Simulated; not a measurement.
**LiMg2: straining the crystal, equal strain of all cell vectors**

Aim: apply equal strain of all cell vectors to LiMg2 from -2 to +1 %, where the shape is held and the atoms relax, and follow energy, stress and any gap.

Program: an electronic-structure code. Level of theory: DFT r2SCAN, scalar-relativistic, plane waves, PAW. These are calculated values, not measurements.

## Step 1: Starting point

It takes space group C2/m (No. 12, monoclinic). The conventional cell has a = 10.860 Å, b = 3.454 Å, c = 3.465 Å, α = 90.00°, β = 108.47°, γ = 90.00°. Li (site symmetry 2/m) is surrounded by 8 Mg at 2.94 Å. Mg (site symmetry m) has 4 Li at 2.94 Å and 5 Mg at 3.08 to 3.27 Å as nearest neighbours.

Cell or atoms stand a little off a more symmetric structure (I4/mmm at a tolerance of 0.3 Å), so results at this geometry aren't those of that ideal crystal.

Coordinates:

```cif
data_structure
_symmetry_space_group_name_H-M 'P 1'
_symmetry_Int_Tables_number 1
_cell_length_a 5.6982
_cell_length_b 5.6982
_cell_length_c 3.4649
_cell_angle_alpha 107.576
_cell_angle_beta 107.576
_cell_angle_gamma 35.284
_cell_volume 61.64
loop_
_atom_site_label
_atom_site_type_symbol
_atom_site_fract_x
_atom_site_fract_y
_atom_site_fract_z
_atom_site_occupancy
Li1 Li 0.50000 0.50000 0.50000 1
Mg1 Mg 0.84132 0.84132 0.84114 1
Mg2 Mg 0.15868 0.15868 0.15886 1
```

Source of the structure: the Materials Project (structure only).

## Step 2: A first look at the start

Input file input.yaml:

```yaml
crystal:
  lattice:
    - [5.4301842578, -1.726917465, 0.0]
    - [5.4301842578, 1.726917465, 0.0]
    - [-1.0979693164, 0.0, 3.2863528843]
  atoms:
    - { symbol: Li, position: [0.5, 0.5, 0.5] }
    - { symbol: Mg, position: [0.84131759, 0.84131759, 0.84113832] }
    - { symbol: Mg, position: [0.15868241, 0.15868241, 0.15886168] }
basis:
  ecutwfc: 500
kpoints:
  mp_grid: { grid: [6, 6, 6] }
hamiltonian:
  xc: r2scan
scf:
  occupations: { method: gaussian, width: 0.1 }
output:
  forces: true
  stress: true
  eigenvalues: true
```

The run is started by

```bash
$ dft run input.yaml --threads 1 --pin off --max-ram 1331MiB --backend cpu --events-out ev --progress --plain --runs-dir out
```

What it wrote (excerpt; [...] marks lines left out):

```text
Warning: RAYON_NUM_THREADS=1 ignored (pool sized by the plan → 1); use --threads N
[...]
Pseudopotentials: kind: paw
Pseudopotential: Li, paw, valence charge 3, recommended cutoff 500 eV (meta_gga), Li.paw
Pseudopotential: Mg, paw, valence charge 10, recommended cutoff 500 eV (meta_gga), Mg.paw
Functional definition: r2SCAN
[...]
Crystal: 3 atoms, lattice volume = 61.635 Å³
Basis set: ecut = 500 eV, 1567 PW (Γ), exchange–correlation on 180×180×108 points (64 copies of the dense FFT grid, shifted against one another)
Bands: 16, of which v1, the nominal top of the filled ones, is band 12 counted from 1 (11 counted from 0)
Symmetry: 4 space group operations
Space group: C2/m (ITA 12), of the structure as read, at distance tolerance 4.0e-5 Å
k-points: 68 of 216
[...]
SCF iter   1: F=—  HF=-4058.059071 eV  |F-HF|=—  |Δ(HF+E_count)|=         —  Δρ=6.61e-3  dr2=9.25e-3  dr2_τ=1.37e-3  ethr=1.77e-3  ⟨swp⟩=5.0  Hψ=5464  notcnv=0
[...]
SCF iter   7: F=-4058.072800 eV  HF=-4058.072800 eV  |F-HF|=5.85e-10  |Δ(HF+E_count)|=   1.10e-8  Δρ=2.22e-6  dr2=3.87e-9  dr2_τ=1.25e-10  ethr=4.35e-10  ⟨swp⟩=5.6  Hψ=3836  notcnv=0
[...]
SCF converged after 7 iterations
Free energy (F): -4058.072800 eV
[...]
E sigma→0 (E₀):  -4058.069472 eV
Entropy (-TS):   -0.006654 eV (-2.218 meV/atom)
Fermi energy:    4.435584 eV
[...]
--- Forces (eV/Å), atoms counted from 1 ---
  atom   1  Li     0.00000000     0.00000000     0.00000000
  atom   2  Mg     0.03321709    -0.00000000     0.01200858
  atom   3  Mg    -0.03321709     0.00000000    -0.01200858
[...]
--- Stress (GPa, compression-positive) ---
        0.306483       0.000000      -0.082220
        0.000000       0.456078       0.000000
       -0.082220       0.000000       0.288783
  P = ⅓ Tr σ = 0.3504 GPa (3.504 kbar)
--- Band table (eV; the first three rows and the last of 68) ---
  k-point 0: bands = ["-74.2616", "-74.2581", "-43.0488", "-39.3671", "-39.3601", "-39.3597", "-39.3480", "-39.3477", "-39.3444", "-2.0342", "3.4786", "3.8554", "10.8471", "10.9284", "10.9721", "11.1211"]
[...]
```

Wall time 11 s (1 thread of an x86-64 CPU, shared host); peak memory 0.74 GiB.

From the probe: pressure 0.4 GPa, largest force 0.04 eV/Å, gap on this mesh none (metal). The gap decides the next run's mesh: 12×12×12 points.

## Step 3: The relaxation

Edit input.yaml of step 2 so:

```diff
@@ -12,3 +12,3 @@
 kpoints:
-  mp_grid: { grid: [6, 6, 6] }
+  mp_grid: { grid: [12, 12, 12] }
 hamiltonian:
@@ -21 +21,6 @@
   eigenvalues: true
+relax:
+  adjacent_minimum: "off"
+  f_tol: 0.005
+  max_steps: 80
+  cell: { stress_tol: 0.05 }
```

The run is started by

```bash
$ dft run input.yaml --threads 1 --pin off --max-ram 1331MiB --backend cpu --events-out ev --progress --plain --runs-dir out
```

What it wrote:

```text
Warning: RAYON_NUM_THREADS=1 ignored (pool sized by the plan → 1); use --threads N
Engine: dft, x86_64-unknown-linux-gnu
[... 4 set-up lines as earlier in the session ...]
  parameter k0 = 0.174
  parameter k1 = 0.065
  parameter a1 = 4.9479
  exchange = r2scan_x(k0 = k0, k1 = k1, a1 = a1)
  correlation = r2scan_c
Crystal: 3 atoms, lattice volume = 61.635 Å³
Basis set: ecut = 500 eV, 1567 PW (Γ), exchange–correlation on 180×180×108 points (64 copies of the dense FFT grid, shifted against one another)
Bands: 16, of which v1, the nominal top of the filled ones, is band 12 counted from 1 (11 counted from 0)
[... 2 set-up lines as earlier in the session ...]
k-points: 476 of 1728
Non-local potential: Li, projectors of the file, l = 0: 3, l = 1: 2, l = 2: 1
Non-local potential: Mg, projectors of the file, l = 0: 3, l = 1: 2, l = 2: 1
PAW form: soft (Blöchl's): semilocal exchange-correlation on the pseudo side does not see the compensation charge
PAW frozen core: Mg, regenerated for the run's functional (the file was generated under x = pbe(κ = 0.804, μ = 0.2195149727645171), c = pbe(β = 0.06672455060314922))
PAW one-centre angular grid: Li, 302 points (default); XC on 327 of its mesh's 2665 points in the sphere
PAW one-centre angular grid: Mg, 302 points (default); XC on 224 Gauss nodes
Initial density: superposition of atomic densities (neutral atoms: chi_scale 0, normalization atom), corrected by the library's trained network
Initial wavefunctions: pseudopotential atomic-orbital guess
Functional: x = r2scan, c = r2scan; τ floored in thin density (d = 2e-4 eV/Å³)
SCF iter   1: F=—  HF=-4058.110606 eV  |F-HF|=—  |Δ(HF+E_count)|=         —  Δρ=6.60e-3  dr2=9.69e-3  dr2_τ=1.35e-3  ethr=1.77e-3  ⟨swp⟩=5.0  Hψ=38156  notcnv=0
preconditioner: auto → Kerker (q_TF=auto, 2.315 Å⁻¹)  [metal: Δε(μ)=0.014 eV  Ē_g=6.528 eV  σ=0.100 eV  W_gap=0.08  n_scr=10 (ndim 8)  ℏωp=10.6 eV  f_vac=0.000  D(μ)=0.75/eV (n_scr^D=2)]
SCF iter   2: F=—  HF=-4058.122918 eV  |F-HF|=—  |Δ(HF+E_count)|=   1.23e-2  Δρ=2.87e-3  dr2=2.86e-3  dr2_τ=6.62e-5  ethr=4.21e-5  ⟨swp⟩=2.0  Hψ=18885  notcnv=0  defer=155
SCF iter   3: F=—  HF=-4058.123554 eV  |F-HF|=—  |Δ(HF+E_count)|=   6.36e-4  Δρ=8.96e-4  dr2=6.17e-4  dr2_τ=8.65e-6  ethr=1.24e-5  ⟨swp⟩=2.0  Hψ=11541  notcnv=0  defer=155
SCF iter   4: F=—  HF=-4058.123649 eV  |F-HF|=—  |Δ(HF+E_count)|=   9.49e-5  Δρ=1.88e-4  dr2=4.10e-5  dr2_τ=2.55e-7  ethr=2.68e-6  ⟨swp⟩=1.0  Hψ=7474  notcnv=0  defer=155
SCF iter   5: F=—  HF=-4058.123636 eV  |F-HF|=—  |Δ(HF+E_count)|=   1.30e-5  Δρ=4.21e-5  dr2=1.72e-6  dr2_τ=2.52e-8  ethr=1.78e-7  ⟨swp⟩=3.0  Hψ=11578  notcnv=0  defer=155
SCF iter   6: F=—  HF=-4058.123637 eV  |F-HF|=—  |Δ(HF+E_count)|=   3.61e-7  Δρ=1.07e-5  dr2=1.57e-7  dr2_τ=7.39e-10  ethr=7.47e-9  ⟨swp⟩=2.0  Hψ=8665  notcnv=0  defer=155
SCF iter   7: F=-4058.123637 eV  HF=-4058.123637 eV  |F-HF|=7.56e-10  |Δ(HF+E_count)|=   3.39e-8  Δρ=1.99e-6  dr2=3.01e-9  dr2_τ=1.10e-10  ethr=4.35e-10  ⟨swp⟩=5.6  Hψ=25076  notcnv=0
SCF 1 converged in 7 iterations: F = -4058.123637 eV  dr2 = 3.01e-9
relax step   1: F+E_penalty+E_count = -4058.12363662 eV  Δ(F+E_penalty+E_count) = +0.000e0 eV  max|allowed force component| = 8.976e-3 eV/Å  Δτ_max = 0.0000 Å  P = +0.321 GPa  Ω = 61.635 Å³  (7 SCF iters, dr2 threshold 1.00e-7 eV, accepted)
Crystal: 3 atoms, lattice volume = 62.290 Å³
Basis set: ecut = 500 eV, 1583 PW (Γ), exchange–correlation on 180×180×108 points (64 copies of the dense FFT grid, shifted against one another)
Initial density: handed on by an earlier stage of this run
Initial wavefunctions: those handed on with the density
iter 1 solved again at ethr=1.02e-6 eV; its pass at ethr=3.10e-3 eV (dr2=2.35e-4 eV) is discarded
SCF iter   1: F=—  HF=-4058.124451 eV  |F-HF|=—  |Δ(HF+E_count)|=         —  Δρ=2.68e-4  dr2=2.31e-4  dr2_τ=4.09e-4  ethr=1.02e-6  ⟨swp⟩=2.1  Hψ=49820  notcnv=0
preconditioner: auto → Kerker (q_TF=auto, 2.311 Å⁻¹)  [metal: Δε(μ)=0.004 eV  Ē_g=6.492 eV  σ=0.100 eV  W_gap=0.02  n_scr=10 (ndim 8)  ℏωp=10.5 eV  f_vac=0.000  D(μ)=0.73/eV (n_scr^D=2)]
SCF iter   2: F=—  HF=-4058.125763 eV  |F-HF|=—  |Δ(HF+E_count)|=   1.31e-3  Δρ=2.19e-4  dr2=1.42e-4  dr2_τ=1.71e-7  ethr=1.00e-6  ⟨swp⟩=2.0  Hψ=13109  notcnv=0
SCF iter   3: F=—  HF=-4058.125726 eV  |F-HF|=—  |Δ(HF+E_count)|=   3.71e-5  Δρ=6.96e-5  dr2=1.19e-5  dr2_τ=2.56e-7  ethr=6.17e-7  ⟨swp⟩=1.9  Hψ=8236  notcnv=0
SCF iter   4: F=—  HF=-4058.125725 eV  |F-HF|=—  |Δ(HF+E_count)|=   9.31e-7  Δρ=3.12e-5  dr2=3.89e-7  dr2_τ=8.27e-9  ethr=5.18e-8  ⟨swp⟩=2.0  Hψ=8426  notcnv=0
SCF iter   5: F=-4058.125726 eV  HF=-4058.125726 eV  |F-HF|=4.10e-8  |Δ(HF+E_count)|=   4.44e-7  Δρ=1.24e-5  dr2=8.15e-8  dr2_τ=8.27e-10  ethr=1.30e-9  ⟨swp⟩=5.2  Hψ=35708  notcnv=0
SCF 2 converged in 5 iterations: F = -4058.125726 eV  dr2 = 8.15e-8
relax step   2: F+E_penalty+E_count = -4058.12572584 eV  Δ(F+E_penalty+E_count) = -2.089e-3 eV  max|allowed force component| = 1.553e-3 eV/Å  Δτ_max = 0.0034 Å  P = -0.022 GPa  Ω = 62.290 Å³  energy of the carried Pulay correction = -9.789e-5 eV  (5 SCF iters, dr2 threshold 3.00e-7 eV, accepted)
Crystal: 3 atoms, lattice volume = 62.259 Å³
Basis set: ecut = 500 eV, 1575 PW (Γ), exchange–correlation on 180×180×108 points (64 copies of the dense FFT grid, shifted against one another)
iter 1 solved again at ethr=1.01e-8 eV; its pass at ethr=3.10e-3 eV (dr2=2.32e-6 eV) is discarded
SCF iter   1: F=—  HF=-4058.125800 eV  |F-HF|=—  |Δ(HF+E_count)|=         —  Δρ=5.49e-5  dr2=1.91e-6  dr2_τ=3.27e-5  ethr=1.01e-8  ⟨swp⟩=3.0  Hψ=53027  notcnv=0
preconditioner: auto → Kerker (q_TF=auto, 2.311 Å⁻¹)  [metal: Δε(μ)=0.007 eV  Ē_g=6.492 eV  σ=0.100 eV  W_gap=0.04  n_scr=10 (ndim 8)  ℏωp=10.5 eV  f_vac=0.000  D(μ)=0.75/eV (n_scr^D=2)]
SCF iter   2: F=—  HF=-4058.125918 eV  |F-HF|=—  |Δ(HF+E_count)|=   1.18e-4  Δρ=4.62e-5  dr2=1.65e-6  dr2_τ=1.82e-8  ethr=8.30e-9  ⟨swp⟩=3.0  Hψ=14086  notcnv=0
SCF iter   3: F=—  HF=-4058.125919 eV  |F-HF|=—  |Δ(HF+E_count)|=   4.82e-7  Δρ=2.55e-5  dr2=5.62e-7  dr2_τ=3.75e-9  ethr=7.16e-9  ⟨swp⟩=1.0  Hψ=7616  notcnv=0
SCF iter   4: F=-4058.125919 eV  HF=-4058.125919 eV  |F-HF|=1.24e-9  |Δ(HF+E_count)|=   7.95e-8  Δρ=2.72e-6  dr2=4.77e-9  dr2_τ=8.74e-11  ethr=1.78e-10  ⟨swp⟩=3.1  Hψ=29496  notcnv=0
SCF 3 converged in 4 iterations: F = -4058.125919 eV  dr2 = 4.77e-9
relax step   3: F+E_penalty+E_count = -4058.12591861 eV  Δ(F+E_penalty+E_count) = -1.928e-4 eV  max|allowed force component| = 1.005e-3 eV/Å  Δτ_max = 0.0008 Å  P = -0.011 GPa  Ω = 62.259 Å³  energy of the carried Pulay correction = -9.334e-5 eV  (4 SCF iters, dr2 threshold 4.10e-8 eV, accepted)
Initial wavefunctions: pseudopotential atomic-orbital guess (no wavefunctions were taken with the density)
iter 1 solved again at ethr=1.43e-8 eV; its pass at ethr=3.10e-3 eV (dr2=3.28e-6 eV) is discarded
SCF iter   1: F=—  HF=-4058.126008 eV  |F-HF|=—  |Δ(HF+E_count)|=         —  Δρ=5.68e-5  dr2=4.83e-8  dr2_τ=7.85e-8  ethr=1.43e-8  ⟨swp⟩=3.3  Hψ=58334  notcnv=0
preconditioner: auto → Kerker (q_TF=auto, 2.311 Å⁻¹)  [metal: Δε(μ)=0.008 eV  Ē_g=6.492 eV  σ=0.100 eV  W_gap=0.04  n_scr=10 (ndim 8)  ℏωp=10.5 eV  f_vac=0.000  D(μ)=0.75/eV (n_scr^D=2)]
SCF iter   2: F=—  HF=-4058.126012 eV  |F-HF|=—  |Δ(HF+E_count)|=   3.94e-6  Δρ=2.87e-5  dr2=1.37e-8  dr2_τ=6.77e-8  ethr=2.10e-10  ⟨swp⟩=2.0  Hψ=13126  notcnv=0
SCF iter   3: F=—  HF=-4058.126013 eV  |F-HF|=—  |Δ(HF+E_count)|=   9.46e-7  Δρ=2.36e-6  dr2=1.23e-9  dr2_τ=3.55e-10  ethr=5.95e-11  ⟨swp⟩=2.0  Hψ=13128  notcnv=0
SCF iter   4: F=—  HF=-4058.126013 eV  |F-HF|=—  |Δ(HF+E_count)|=   5.33e-9  Δρ=5.47e-7  dr2=2.01e-10  dr2_τ=9.32e-12  ethr=5.37e-12  ⟨swp⟩=2.0  Hψ=12152  notcnv=0
SCF iter   5: F=-4058.126013 eV  HF=-4058.126013 eV  |F-HF|=0.00e0  |Δ(HF+E_count)|=  6.50e-11  Δρ=9.82e-8  dr2=9.36e-12  dr2_τ=5.15e-13  ethr=1.00e-12  ⟨swp⟩=4.2  Hψ=32916  notcnv=0
SCF 4 converged in 5 iterations: F = -4058.126013 eV  dr2 = 9.36e-12
relax step   4: F+E_penalty+E_count = -4058.12601265 eV  Δ(F+E_penalty+E_count) = -9.404e-5 eV  max|allowed force component| = 1.015e-3 eV/Å  Δτ_max = 0.0000 Å  P = -0.012 GPa  Ω = 62.259 Å³  stress off target by 2.74e-2 GPa  SCF on the basis re-selected at this cell (its energy is not comparable with the rows above)  (5 SCF iters)
basis re-selected at this cell: Δ(F+E_penalty+E_count) = -9.404e-5 eV, ΔP = -0.001 GPa vs the last step (what re-selecting the basis moved, of the pressure what is left beyond the Pulay correction that the steps carried, after the strain that the cell walked since its last selection, with what the two solves' SCF thresholds leave and, on support functions, any second-order correction that the steps lacked; it is no measure of the basis error at this ecutwfc). This SCF's stress stands 2.74e-2 GPa from its target on what of the cell is left free (relax.cell.stress_tol is 5.00e-2 GPa) and its largest allowed force component is 1.01e-3 eV/Å (relax.f_tol is 5.00e-3 eV/Å): within both
SCF converged after 5 iterations
Free energy (F): -4058.126013 eV
Harris-Foulkes:  -4058.126013 eV  (|F-HF|=0.00e0)
Internal energy: -4058.122276 eV  (E = F + TS)
E sigma→0 (E₀):  -4058.124144 eV
Entropy (-TS):   -0.003737 eV (-1.246 meV/atom)
Fermi energy:    4.494655 eV
--- Per-component energies (eV) ---
  E_band       = -847.073773
  E_kinetic    = 170.257384
  E_local      = -3506.421882  (includes V_loc(G=0)·N_el)
  E_nonlocal   = 158.515299
  E_hartree    = 1259.047388
  E_xc         = -62.703443
  E_vxc        = -90.722143  (∫ρ·V_xc dr)
  E_paw        = -614.365279  (= ΣΔE_a)
  E_vpaw       = -102.609990  (= ΣTr[D̂ρ^β])
  E_aug_tail   = -0.000107  (compensation charges beyond the density's cutoff)
  E_vtau       = 5.812927  (kinetic-family band-sum trace: ∫τ·v_τ [+ j·A + Jᵃ·Aᵃ] dr)
  E_ewald      = -1462.399219
  E_core_change = -0.052416  (= ΣΔE_core)
  E_smearing   = -0.003737  (= −TS)
  E_closure    = 0.000000  (closes the sum)
  Σ components = -4058.126013   (vs F -4058.126013, Δ=0.00e0)
--- Forces (eV/Å), atoms counted from 1 ---
  atom   1  Li     0.00000000     0.00000000     0.00000000
  atom   2  Mg     0.00021812     0.00000000     0.00101466
  atom   3  Mg    -0.00021812     0.00000000    -0.00101466
  max |Σ_I F_I| component: 2.17e-19 eV/Å
--- Stress (GPa, compression-positive) ---
        0.010228       0.000000       0.008266
        0.000000      -0.019813       0.000000
        0.008266       0.000000      -0.025597
  P = ⅓ Tr σ = -0.0117 GPa (-0.117 kbar)
--- Band table (eV; the first three rows and the last of 476) ---
  k-point 0: bands = ["-74.3344", "-74.3311", "-43.1683", "-39.4392", "-39.4324", "-39.4324", "-39.4208", "-39.4208", "-39.4179", "-2.0686", "3.2758", "3.6869", "10.8967", "10.9018", "10.9507", "11.1698"]
  k-point 1: bands = ["-74.3343", "-74.3311", "-43.1682", "-39.4391", "-39.4331", "-39.4322", "-39.4212", "-39.4209", "-39.4178", "-1.9711", "3.0942", "4.0362", "9.3537", "9.9209", "10.8765", "11.3841"]
  k-point 2: bands = ["-74.3341", "-74.3312", "-43.1679", "-39.4391", "-39.4348", "-39.4315", "-39.4220", "-39.4214", "-39.4177", "-1.6791", "2.9480", "4.6561", "7.5978", "8.6204", "10.9557", "11.8550"]
  k-point 475: bands = ["-74.3326", "-74.3323", "-43.1665", "-39.4416", "-39.4399", "-39.4262", "-39.4258", "-39.4228", "-39.4193", "1.1164", "1.6854", "3.5097", "5.2465", "9.2112", "10.1200", "12.6913"]
--- Relaxed structure (3 steps of the walk, 3 accepted, 1 SCFs on fresh bases) ---
  F+E_penalty+E_count = -4058.12601265 eV   max|allowed force component| = 1.015e-3 eV/Å   (the final SCF, on the basis selected at the relaxed cell)
  cell:  # Å, volume = 62.2593 Å³
    - [5.506239951400859, -1.7250893345191571, 0.026973788603801646]
    - [5.506239951400859, 1.7250893345191571, 0.026973788603801646]
    - [-1.0970230188485022, 6.434414812169266e-19, 3.2718621455931163]
  atoms:
    - { symbol: Li, position: [0.5000000000000001, 0.5000000000000001, 0.5000000000000001] }
    - { symbol: Mg, position: [0.841035891248779, 0.841035891248779, 0.8409638057982182] }
    - { symbol: Mg, position: [0.15896410875122094, 0.15896410875122094, 0.1590361942017819] }
```

Run time: 3.3 min. Hardware: 1 thread of an x86-64 CPU, shared host; peak memory 1.1 GiB.

The steps of the relaxation:

```csv
step,E - E(step 1) (eV/cell),largest force component (eV/Å),pressure (GPa),volume (Å³)
1,0.0000,0.0090,0.32,61.64
2,-0.0021,0.0016,-0.02,62.29
3,-0.0023,0.0010,-0.01,62.26
4,-0.0024,0.0010,-0.01,62.26
```

Step 1 is the start. Step 4 repeats the geometry before it on a plane-wave basis chosen anew for that cell, so its energy need not be comparable with the rows above.

Lengths and angles in the start's conventional setting:

|  | before | after | change |
| --- | --- | --- | --- |
| a (Å) | 10.860 | 11.013 | +1.4 % |
| b (Å) | 3.454 | 3.450 | -0.1 % |
| c (Å) | 3.465 | 3.451 | -0.4 % |
| β (°) | 108.47 | 108.26 | -0.2 % |
| volume (Å³/atom) | 20.55 | 20.75 | +1.0 % |
| shortest distance (Å) | 2.939 | 2.952 | +0.4 % |
| space group (0.01 Å) | C2/m | I4/mmm | changed |

## Step 4: Zero strain

Input file input.yaml:

```yaml
crystal:
  lattice:
    - [3.4505270619, 0.0, 0.0]
    - [0.0, 3.4505270619, 0.0]
    - [0.0, 0.0, 10.4583600784]
  atoms:
    - { symbol: Li, position: [0.5, 0.5, 0.0] }
    - { symbol: Li, position: [0.0, 0.0, 0.5] }
    - { symbol: Mg, position: [0.5, 0.5, 0.3410358912] }
    - { symbol: Mg, position: [0.0, 0.0, 0.1589641088] }
    - { symbol: Mg, position: [0.0, 0.0, 0.8410358912] }
    - { symbol: Mg, position: [0.5, 0.5, 0.6589641088] }
basis:
  ecutwfc: 500
kpoints:
  mp_grid: { grid: [10, 10, 4] }
hamiltonian:
  xc: r2scan
scf:
  occupations: { method: gaussian, width: 0.1 }
output:
  forces: true
  stress: true
  eigenvalues: true
```

The run is started by

```bash
$ dft run input.yaml --threads 1 --pin off --max-ram 1331MiB --backend cpu --events-out ev --progress --plain --runs-dir out
```

What it wrote (excerpt; [...] marks lines left out):

```text
Warning: RAYON_NUM_THREADS=1 ignored (pool sized by the plan → 1); use --threads N
[...]
[... 4 set-up lines as earlier in the session ...]
[...]
Crystal: 6 atoms, lattice volume = 124.519 Å³
Basis set: ecut = 500 eV, 3143 PW (Γ), exchange–correlation on 108×108×320 points (64 copies of the dense FFT grid, shifted against one another)
Bands: 29, of which v1, the nominal top of the filled ones, is band 23 counted from 1 (22 counted from 0)
Symmetry: 32 space group operations
Space group: I4/mmm (ITA 139), of the structure as read, at distance tolerance 5.0e-5 Å
k-points: 63 of 400
[...]
SCF iter   1: F=—  HF=-8116.196301 eV  |F-HF|=—  |Δ(HF+E_count)|=         —  Δρ=6.49e-3  dr2=1.82e-2  dr2_τ=2.60e-3  ethr=1.77e-3  ⟨swp⟩=7.0  Hψ=8171  notcnv=0  defer=5
[...]
SCF iter   7: F=-8116.222632 eV  HF=-8116.222632 eV  |F-HF|=1.35e-9  |Δ(HF+E_count)|=   7.25e-8  Δρ=1.87e-6  dr2=5.58e-9  dr2_τ=1.95e-10  ethr=2.17e-10  ⟨swp⟩=8.9  Hψ=7820  notcnv=0
[...]
SCF converged after 7 iterations
Free energy (F): -8116.222632 eV
[...]
E sigma→0 (E₀):  -8116.217460 eV
Entropy (-TS):   -0.010344 eV (-1.724 meV/atom)
Fermi energy:    4.527107 eV
[...]
--- Forces (eV/Å), atoms counted from 1 ---
  atom   1  Li     0.00000000    -0.00000000     0.00000000
  atom   2  Li     0.00000000     0.00000000     0.00000000
  atom   3  Mg    -0.00000000     0.00000000     0.01438475
  atom   4  Mg    -0.00000000     0.00000000    -0.01438475
  atom   5  Mg    -0.00000000     0.00000000     0.01438475
  atom   6  Mg    -0.00000000     0.00000000    -0.01438475
[...]
--- Stress (GPa, compression-positive) ---
       -0.056403       0.000000       0.000000
       -0.000000      -0.056403       0.000000
        0.000000       0.000000       0.193165
  P = ⅓ Tr σ = 0.0268 GPa (0.268 kbar)
--- Band table (eV; the first three rows and the last of 63) ---
[...]
```

Wall time 25 s (1 thread of an x86-64 CPU, shared host); peak memory 0.83 GiB.

The crystal is set up in a cell of 6 atoms whose axes suit the strains; its energy is the zero of the series.

[end of part 1 of 2]
